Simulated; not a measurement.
# KF: trial inputs, part 2 of 2

Aim: change settings of a sound input for KF at random, sound and unsound, see how each run ends, and step back from each failure until it runs.

DFT PBE, scalar-relativistic, plane waves, PAW for the reference; the trials change it, as their inputs show. Earlier steps stand in the parts before.

These settings were drawn at random to show what each does; none of the numbers is a converged property of the crystal.

The input of step 2, to which the differences refer:

```yaml
crystal:
  lattice:
    - [0.0, 2.654413405, 2.654413405]
    - [2.654413405, 0.0, 2.654413405]
    - [2.654413405, 2.654413405, 0.0]
  atoms:
    - { symbol: K, position: [0.0, 0.0, 0.0] }
    - { symbol: F, position: [0.5, 0.5, 0.5] }
basis:
  ecutwfc: 420
kpoints:
  mp_grid: { grid: [6, 6, 6] }
hamiltonian:
  xc: pbe
scf:
  occupations: { method: gaussian, width: 0.1 }
output:
  forces: true
  stress: true
  eigenvalues: true
```

### 7 Trial 4

Contents of input.yaml:

```yaml
crystal:
  lattice:
    - [0.0, 2.8128779093, 2.8128779093]
    - [2.8128779093, 0.0, 2.8128779093]
    - [2.8128779093, 2.8128779093, 0.0]
  atoms:
    - { symbol: K, position: [0.0, 0.0, 0.0] }
    - { symbol: F, position: [0.5, 0.5, 0.5] }
basis: {}
kpoints:
  mp_grid: { grid: [3, 1, 2] }
hamiltonian:
  xc: pbe
  pseudopotentials: { kind: nc }
scf:
  occupations: { method: gaussian, width: 0.1 }
  self_checks: high
output:
  forces: true
  stress: true
  eigenvalues: true
md:
  timestep: 3.0
  n_steps: 6
  ensemble: nvt_nose_hoover
  temperature: 100
  initial_velocities: maxwell_boltzmann
  seed: 54
```

On the command line:

```sh
$ dft run input.yaml --threads 1 --pin off --max-ram 1331MiB --backend cpu --events-out ev --progress --plain --runs-dir out
```

The program printed:

```text
Warning: md: disabling space-group detection — thermal motion breaks the input geometry's symmetry, so no spatial operation reduces the k-mesh or symmetrises the density; time reversal is kept, so that k and −k are solved as one point where they differ and the mesh holds both, and exact exchange and, on two spinor components, a DFT+U term hold to it where the run has them: on two components no moment then forms, and a state that bears one, which a typed moment (crystal.atoms[].spin; refused beside efield: under a hybrid functional) reaches, can lie lower, under hf by electronvolts; crystal.symmetry.detect: false (a key that needs symmetry detection or time reversal refuses this as the deck is read) with time_reversal: false beside it drops time reversal too
Warning: output.stress: scf.convergence.dr2_threshold = 1e-7 eV (the SCF's general default) is looser than the 2e-10 eV advised for a printed stress (1e-10 eV for each atom of the cell: 2). What an SCF threshold leaves in a stress goes as its square root, and in the free energy as the threshold itself, and one threshold admits the most on a small cell: of the crystals measured, under no hybrid functional and no lock of the moments, on runs that ended without the residual-converged pass, on stresses that held no estimate of that error, the worst erred by over 100 MPa in a component at 1e-7 eV an atom and by under 5 at 1e-10. Set scf.convergence.dr2_threshold to 2e-10 eV or tighter. The threshold is an SCF's pass mark: one that does not reach it within its budget of iterations ends unconverged, or closes short of it on a stop that the run arms, and scf.convergence.dr2_threshold's page says what that costs each kind of run
Warning: RAYON_NUM_THREADS=1 ignored (pool sized by the plan → 1); use --threads N
Engine: dft, x86_64-unknown-linux-gnu
Pseudopotentials: kind: nc
Pseudopotential: K, nc, valence charge 9, recommended cutoff 850 eV (normal), K.nc.paw
Pseudopotential: F, nc, valence charge 7, recommended cutoff 1320 eV (normal), F.nc.paw
Functional definition: PBE
  parameter kappa = 0.804
  parameter beta = 0.06672455060314922
  exchange = pbe_x(kappa = kappa, mu = beta*pi^2/3)
  correlation = pbe_c(beta = beta)
Crystal: 2 atoms, lattice volume = 44.513 Å³
Basis set: ecut = 1320 eV, 4909 PW (Γ), exchange–correlation on 96×96×96 points (8 copies of the dense FFT grid, shifted against one another)
Bands: 12, of which v1, the nominal top of the filled ones, is band 8 counted from 1 (7 counted from 0)
Symmetry: 1 space group operations
k-points: 4 of 6 (time reversal used)
Non-local potential: K, projectors of the file, l = 0: 2, l = 1: 2, l = 2: 2
Non-local potential: F, projectors of the file, l = 0: 2, l = 1: 2, l = 2: 1
Initial density: superposition of atomic densities (chi_scale 0.1, normalization cell, long waves kept (reshape's long-wave potential 0.00 eV rms))
Initial wavefunctions: pseudopotential atomic-orbital guess
Functional: x = pbe(κ = 0.804, μ = 0.2195149727645171), c = pbe(β = 0.06672455060314922)
SCF iter   1: F=—  HF=-1458.326127 eV  |F-HF|=—  |Δ(HF+E_count)|=         —  Δρ=1.91e-1  dr2=1.36e1  ethr=3.10e-3  ⟨swp⟩=7.0  Hψ=358  notcnv=0
preconditioner: auto → none  [insulator: Δε(μ)=1.365 eV  Ē_g=15.177 eV  σ=0.100 eV  W_gap=1.00  n_scr=14 (ndim 8)  ℏωp=20.8 eV  f_vac=0.000  D(μ)=0.00/eV (n_scr^D=0)  ε∞_Penn≈2.9]
SCF iter   2: F=—  HF=-1457.082928 eV  |F-HF|=—  |Δ(HF+E_count)|=    1.24e0  Δρ=1.57e-1  dr2=6.76e0  ethr=3.10e-3  ⟨swp⟩=4.8  Hψ=199  notcnv=0
SCF iter   3: F=—  HF=-1455.080680 eV  |F-HF|=—  |Δ(HF+E_count)|=    2.00e0  Δρ=2.62e-2  dr2=2.62e-1  ethr=3.10e-3  ⟨swp⟩=4.8  Hψ=126  notcnv=0
SCF iter   4: F=—  HF=-1455.076057 eV  |F-HF|=—  |Δ(HF+E_count)|=   4.62e-3  Δρ=1.58e-2  dr2=7.26e-2  ethr=1.64e-3  ⟨swp⟩=2.0  Hψ=124  notcnv=0
SCF iter   5: F=—  HF=-1455.060612 eV  |F-HF|=—  |Δ(HF+E_count)|=   1.54e-2  Δρ=1.37e-3  dr2=6.37e-4  ethr=4.54e-4  ⟨swp⟩=2.0  Hψ=106  notcnv=0
SCF iter   6: F=—  HF=-1455.061006 eV  |F-HF|=—  |Δ(HF+E_count)|=   3.94e-4  Δρ=3.62e-4  dr2=8.28e-5  ethr=3.98e-6  ⟨swp⟩=2.2  Hψ=84  notcnv=0
SCF iter   7: F=—  HF=-1455.060982 eV  |F-HF|=—  |Δ(HF+E_count)|=   2.43e-5  Δρ=2.69e-4  dr2=3.17e-5  ethr=5.17e-7  ⟨swp⟩=2.2  Hψ=59  notcnv=0
SCF iter   8: F=—  HF=-1455.060976 eV  |F-HF|=—  |Δ(HF+E_count)|=   5.75e-6  Δρ=1.02e-4  dr2=4.24e-6  ethr=1.98e-7  ⟨swp⟩=2.2  Hψ=63  notcnv=0
SCF iter   9: F=-1455.060975 eV  HF=-1455.060975 eV  |F-HF|=5.98e-8  |Δ(HF+E_count)|=   1.05e-6  Δρ=1.36e-5  dr2=7.16e-8  ethr=6.25e-10  ⟨swp⟩=6.8  Hψ=330  notcnv=0
SCF 1 converged in 9 iterations: F = -1455.060975 eV  dr2 = 7.16e-8
md step     0: t =     0.00 fs  T =   100.0 K  F+E_penalty+E_count = -1455.06097497 eV  E_kin = 0.012926 eV  conserved = -1455.04804897 eV  P_inst = -1.1274 GPa  (9 SCF iters)
Initial density: handed on by an earlier stage of this run
Initial wavefunctions: those handed on with the density
iter 1 solved again at ethr=1.36e-6 eV; its pass at ethr=3.10e-3 eV (dr2=2.18e-4 eV) is discarded
SCF iter   1: F=—  HF=-1455.061116 eV  |F-HF|=—  |Δ(HF+E_count)|=         —  Δρ=1.43e-3  dr2=3.75e-4  ethr=1.36e-6  ⟨swp⟩=3.0  Hψ=372  notcnv=0
eigensolver tolerance schedule calibrated: the retry pair's looser diagonalisation under-reported the residual by θ = 0.42 (0.12/decade); ethr = c·dr2/N_el runs at the constant in force after the calibration composes with the one it found (an armed cap, an earlier calibration), c = 6.4e-2
preconditioner: auto → none  [insulator: Δε(μ)=5.315 eV  Ē_g=16.844 eV  σ=0.100 eV  W_gap=1.00  n_scr=14 (ndim 8)  ℏωp=20.8 eV  f_vac=0.192  D(μ)=0.00/eV (n_scr^D=0)  ε∞_Penn≈2.5]
SCF iter   2: F=—  HF=-1455.060977 eV  |F-HF|=—  |Δ(HF+E_count)|=   1.39e-4  Δρ=4.86e-4  dr2=3.14e-5  ethr=1.36e-6  ⟨swp⟩=2.2  Hψ=78  notcnv=0
SCF iter   3: F=—  HF=-1455.060911 eV  |F-HF|=—  |Δ(HF+E_count)|=   6.63e-5  Δρ=1.24e-4  dr2=1.34e-6  ethr=1.26e-7  ⟨swp⟩=2.5  Hψ=78  notcnv=0
SCF iter   4: F=—  HF=-1455.060911 eV  |F-HF|=—  |Δ(HF+E_count)|=   2.78e-7  Δρ=2.74e-5  dr2=1.04e-7  ethr=4.01e-10  ⟨swp⟩=8.8  Hψ=296  notcnv=0
SCF iter   5: F=-1455.060911 eV  HF=-1455.060911 eV  |F-HF|=4.95e-8  |Δ(HF+E_count)|=   2.96e-9  Δρ=1.44e-5  dr2=5.78e-8  ethr=4.01e-10  ⟨swp⟩=6.0  Hψ=191  notcnv=0
SCF 2 converged in 5 iterations: F = -1455.060911 eV  dr2 = 5.78e-8
md step     1: t =     3.00 fs  T =    99.5 K  F+E_penalty+E_count = -1455.06091135 eV  E_kin = 0.012862 eV  conserved = -1455.04804935 eV  P_inst = -1.1251 GPa  (5 SCF iters)
iter 1 solved again at ethr=1.34e-6 eV; its pass at ethr=3.10e-3 eV (dr2=2.15e-4 eV) is discarded
SCF iter   1: F=—  HF=-1455.060923 eV  |F-HF|=—  |Δ(HF+E_count)|=         —  Δρ=1.42e-3  dr2=3.69e-4  ethr=1.34e-6  ⟨swp⟩=3.2  Hψ=383  notcnv=0
eigensolver tolerance schedule calibrated: the retry pair's looser diagonalisation under-reported the residual by θ = 0.42 (0.12/decade); ethr = c·dr2/N_el runs at the constant in force after the calibration composes with the one it found (an armed cap, an earlier calibration), c = 6.5e-2
preconditioner: auto → none  [insulator: Δε(μ)=5.314 eV  Ē_g=16.844 eV  σ=0.100 eV  W_gap=1.00  n_scr=14 (ndim 8)  ℏωp=20.8 eV  f_vac=0.192  D(μ)=0.00/eV (n_scr^D=0)  ε∞_Penn≈2.5]
SCF iter   2: F=—  HF=-1455.060781 eV  |F-HF|=—  |Δ(HF+E_count)|=   1.41e-4  Δρ=4.88e-4  dr2=3.20e-5  ethr=1.34e-6  ⟨swp⟩=2.2  Hψ=78  notcnv=0
SCF iter   3: F=—  HF=-1455.060721 eV  |F-HF|=—  |Δ(HF+E_count)|=   5.99e-5  Δρ=1.26e-4  dr2=1.65e-6  ethr=1.30e-7  ⟨swp⟩=2.2  Hψ=77  notcnv=0
SCF iter   4: F=—  HF=-1455.060722 eV  |F-HF|=—  |Δ(HF+E_count)|=   2.86e-7  Δρ=5.52e-5  dr2=6.16e-7  ethr=6.69e-9  ⟨swp⟩=2.5  Hψ=78  notcnv=0
SCF iter   5: F=-1455.060722 eV  HF=-1455.060722 eV  |F-HF|=3.85e-8  |Δ(HF+E_count)|=   1.06e-7  Δρ=1.74e-5  dr2=5.69e-8  ethr=4.06e-10  ⟨swp⟩=4.8  Hψ=227  notcnv=0
SCF 3 converged in 5 iterations: F = -1455.060722 eV  dr2 = 5.69e-8
md step     2: t =     6.00 fs  T =    98.0 K  F+E_penalty+E_count = -1455.06072163 eV  E_kin = 0.012671 eV  conserved = -1455.04805073 eV  P_inst = -1.1216 GPa  (5 SCF iters)
[... 9 lines left out ...]
md step     3: t =     9.00 fs  T =    95.6 K  F+E_penalty+E_count = -1455.06040925 eV  E_kin = 0.012358 eV  conserved = -1455.04805249 eV  P_inst = -1.1159 GPa  (5 SCF iters)
[... 9 lines left out ...]
md step     4: t =    12.00 fs  T =    92.3 K  F+E_penalty+E_count = -1455.05997986 eV  E_kin = 0.011928 eV  conserved = -1455.04805396 eV  P_inst = -1.1079 GPa  (5 SCF iters)
[... 9 lines left out ...]
md step     5: t =    15.00 fs  T =    88.1 K  F+E_penalty+E_count = -1455.05944131 eV  E_kin = 0.011392 eV  conserved = -1455.04805493 eV  P_inst = -1.0979 GPa  (5 SCF iters)
iter 1 solved again at ethr=1.17e-6 eV; its pass at ethr=3.10e-3 eV (dr2=1.87e-4 eV) is discarded
SCF iter   1: F=—  HF=-1455.058985 eV  |F-HF|=—  |Δ(HF+E_count)|=         —  Δρ=1.32e-3  dr2=3.19e-4  ethr=1.17e-6  ⟨swp⟩=3.0  Hψ=376  notcnv=0
eigensolver tolerance schedule calibrated: the retry pair's looser diagonalisation under-reported the residual by θ = 0.42 (0.12/decade); ethr = c·dr2/N_el runs at the constant in force after the calibration composes with the one it found (an armed cap, an earlier calibration), c = 6.8e-2
preconditioner: auto → none  [insulator: Δε(μ)=5.317 eV  Ē_g=16.843 eV  σ=0.100 eV  W_gap=1.00  n_scr=14 (ndim 8)  ℏωp=20.8 eV  f_vac=0.193  D(μ)=0.00/eV (n_scr^D=0)  ε∞_Penn≈2.5]
SCF iter   2: F=—  HF=-1455.058861 eV  |F-HF|=—  |Δ(HF+E_count)|=   1.24e-4  Δρ=4.58e-4  dr2=2.80e-5  ethr=1.17e-6  ⟨swp⟩=2.2  Hψ=76  notcnv=0
SCF iter   3: F=—  HF=-1455.058803 eV  |F-HF|=—  |Δ(HF+E_count)|=   5.76e-5  Δρ=1.14e-4  dr2=1.20e-6  ethr=1.19e-7  ⟨swp⟩=2.0  Hψ=76  notcnv=0
SCF iter   4: F=—  HF=-1455.058804 eV  |F-HF|=—  |Δ(HF+E_count)|=   2.18e-7  Δρ=4.03e-5  dr2=2.82e-7  ethr=4.25e-10  ⟨swp⟩=8.8  Hψ=297  notcnv=0
SCF iter   5: F=-1455.058803 eV  HF=-1455.058804 eV  |F-HF|=5.89e-8  |Δ(HF+E_count)|=   2.57e-8  Δρ=1.70e-5  dr2=7.27e-8  ethr=4.25e-10  ⟨swp⟩=6.5  Hψ=199  notcnv=0
SCF 7 converged in 5 iterations: F = -1455.058803 eV  dr2 = 7.27e-8
md step     6: t =    18.00 fs  T =    83.2 K  F+E_penalty+E_count = -1455.05880349 eV  E_kin = 0.010759 eV  conserved = -1455.04805541 eV  P_inst = -1.0862 GPa  (5 SCF iters)
SCF converged after 5 iterations
Free energy (F): -1455.058803 eV
Harris-Foulkes:  -1455.058804 eV  (|F-HF|=5.89e-8)
Internal energy: -1455.058803 eV  (E = F + TS)
E sigma→0 (E₀):  -1455.058803 eV
Fermi energy:    3.372168 eV
--- Per-component energies (eV) ---
  E_band       = -141.568308
  E_kinetic    = 750.244868
  E_local      = -1417.894181  (includes V_loc(G=0)·N_el)
  E_nonlocal   = 8.190695
  E_hartree    = 422.463608
  E_xc         = -279.794264
  E_vxc        = -327.044081  (∫ρ·V_xc dr)
  E_ewald      = -938.269529
  E_smearing   = -0.000000  (= −TS)
  E_closure    = -0.000000  (closes the sum)
  Σ components = -1455.058803   (vs F -1455.058803, Δ=0.00e0)
--- Forces (eV/Å), atoms counted from 1 ---
  atom   1  K     -0.03783451     0.00001424    -0.04253904
  atom   2  F      0.03788391    -0.00001351     0.04258573
  max |Σ_I F_I| component: 4.94e-5 eV/Å
--- Stress (GPa, compression-positive) ---
       -0.571378       0.041365       4.992514
        0.041365      -2.255590      -0.041493
        4.992514      -0.041493      -0.586510
  P = ⅓ Tr σ = -1.1378 GPa (-11.378 kbar)
--- Band table (eV) ---
  k-point 0: bands = ["-25.9980", "-17.8843", "-9.3525", "-9.3352", "-9.3210", "0.6578", "0.6638", "0.7139", "6.0304", "10.7816", "10.8075", "10.8389"]
  k-point 1: bands = ["-25.9529", "-17.9185", "-9.5376", "-9.3693", "-9.3503", "0.0202", "0.4184", "0.4722", "9.0187", "10.1065", "11.9015", "11.9075"]
  k-point 2: bands = ["-25.9642", "-17.9099", "-9.4919", "-9.3608", "-9.3429", "0.1529", "0.4819", "0.5315", "8.1582", "10.0401", "11.6731", "11.6766"]
  k-point 3: bands = ["-25.9446", "-17.8897", "-9.6129", "-9.4813", "-9.4241", "0.3559", "0.4892", "0.5950", "9.0150", "9.7862", "11.2776", "12.9557"]
--- MD trajectory: 6 steps, t = 0.0 → 18.0 fs ---
  final state: T = 83.2 K   F+E_penalty+E_count = -1455.05880349 eV   E_kin = 0.010759 eV
  conserved energy: peak-to-peak 6.442e-6 eV (3.221e-6 eV/atom) over 18.0 fs
```

It took 26 s on 1 thread of an x86-64 CPU, shared host; peak memory 0.32 GiB.

The trajectory runs its 6 steps, with temperatures 100, 100, 98, 96, 92, 88, 83 K; at its end: pressure -1.14 GPa, largest force 0.057 eV/Å, gap between the k-points 5.32 eV.

### 8 Trial 5

Edit input.yaml of step 2 so:

```diff
@@ -9,3 +9,3 @@
 basis:
-  ecutwfc: 420
+  ecutwfc: "20 Ry"
 kpoints:
@@ -13,5 +13,8 @@
 hamiltonian:
-  xc: pbe
+  xc: revpbe
 scf:
   occupations: { method: gaussian, width: 0.1 }
+  eigensolver: { real_solve: false }
+  convergence: { dr2_threshold: "1e-13 eV" }
+  max_iter: 70
 output:
```

On the command line:

```sh
$ dft run input.yaml --threads 1 --pin off --max-ram 1331MiB --backend cpu --events-out ev --progress --plain --runs-dir out
```

The program printed, shortened:

```text
Warning: basis.ecutwfc = 272.11386245988 eV is below the records' recommended 420 eV, and the density's cutoff is lower with it unless basis.ecutrho_ratio is high enough to keep the records' density cutoff: compare with a run at a higher cutoff
Warning: RAYON_NUM_THREADS=1 ignored (pool sized by the plan → 1); use --threads N
[...]
Pseudopotentials: kind: paw
Pseudopotential: K, paw, valence charge 9, recommended cutoff 420 eV (normal), K.paw
Pseudopotential: F, paw, valence charge 7, recommended cutoff 420 eV (normal), F.paw
Functional definition: revPBE
[...]
Crystal: 2 atoms, lattice volume = 37.406 Å³
Basis set: ecut = 272.11386245988 eV, 339 PW (Γ), exchange–correlation on 48×48×48 points (8 copies of the dense FFT grid, shifted against one another)
Bands: 12, of which v1, the nominal top of the filled ones, is band 8 counted from 1 (7 counted from 0)
Symmetry: 48 space group operations
Space group: Fm-3m (ITA 225), of the structure as read, at distance tolerance 3.3e-5 Å
k-points: 16 of 216
[...]
SCF iter   1: F=—  HF=-2351.811013 eV  |F-HF|=—  |Δ(HF+E_count)|=         —  Δρ=3.61e-2  dr2=1.08e-1  ethr=1.77e-3  ⟨swp⟩=5.5  Hψ=1171  notcnv=0
[...]
SCF iter   9: F=-2351.797177 eV  HF=-2351.797177 eV  |F-HF|=9.09e-13  |Δ(HF+E_count)|=  6.23e-11  Δρ=1.08e-8  dr2=3.08e-14  ethr=1.00e-12  ⟨swp⟩=3.0  Hψ=802  notcnv=0
[...]
SCF converged after 9 iterations
Free energy (F): -2351.797177 eV
[...]
E sigma→0 (E₀):  -2351.797177 eV
Fermi energy:    5.121370 eV
[...]
--- Forces (eV/Å), atoms counted from 1 ---
  atom   1  K      0.00000000     0.00000000     0.00000000
  atom   2  F      0.00000000    -0.00000000    -0.00000000
[...]
--- Stress (GPa, compression-positive) ---
        3.997603       0.000000       0.000000
        0.000000       3.997603       0.000000
        0.000000       0.000000       3.997603
  P = ⅓ Tr σ = 3.9976 GPa (39.976 kbar)
--- Band table (eV; the first three rows and the last of 16) ---
  k-point 0: bands = ["-24.4593", "-17.2273", "-7.6434", "-7.6434", "-7.6434", "1.8978", "1.8978", "1.8978", "8.3432", "12.6850", "12.6850", "12.6850"]
[...]
```

Wall time 2.3 s (1 thread of an x86-64 CPU, shared host); peak memory 0.27 GiB.

The run converges in 9 SCF iterations on 16 irreducible k-points: pressure 4.00 GPa, gap between the k-points 6.45 eV. It warns that the cutoff lies under the recommended one.

### 9 The trials side by side

The summary covers parts 1 to 2.

| trial | keys drawn | first outcome | set back | last run, energy against the reference (per atom) | its CPU time |
| --- | --- | --- | --- | --- | --- |
| 1 | the wavefunction cutoff | converged | none | 0.00 meV | 1.4 s |
| 2 | the structure, the k-points, the occupations, the task | converged | none | 81.9 meV | 2.4 s |
| 3 | the dispersion correction, the wavefunction cutoff, the spin settings | refused | the dispersion correction | 338 meV | 3 s |
| 4 | the structure, the k-points, the potentials, the search for lower states, the task | converged | none | n/a | 19 s |
| 5 | the wavefunction cutoff, the SCF limits, the solver, the functional | converged | none | n/a | 1.6 s |

Of the 5 drawn inputs in this table 4 converged at once. Energies (at zero smearing) are compared only where functional, U, dispersion, potentials, charge, fields and number of atoms are the reference's. The inputs are trials, many of them unsound on purpose. Their numbers show the effect of the settings and aren't properties of the material.
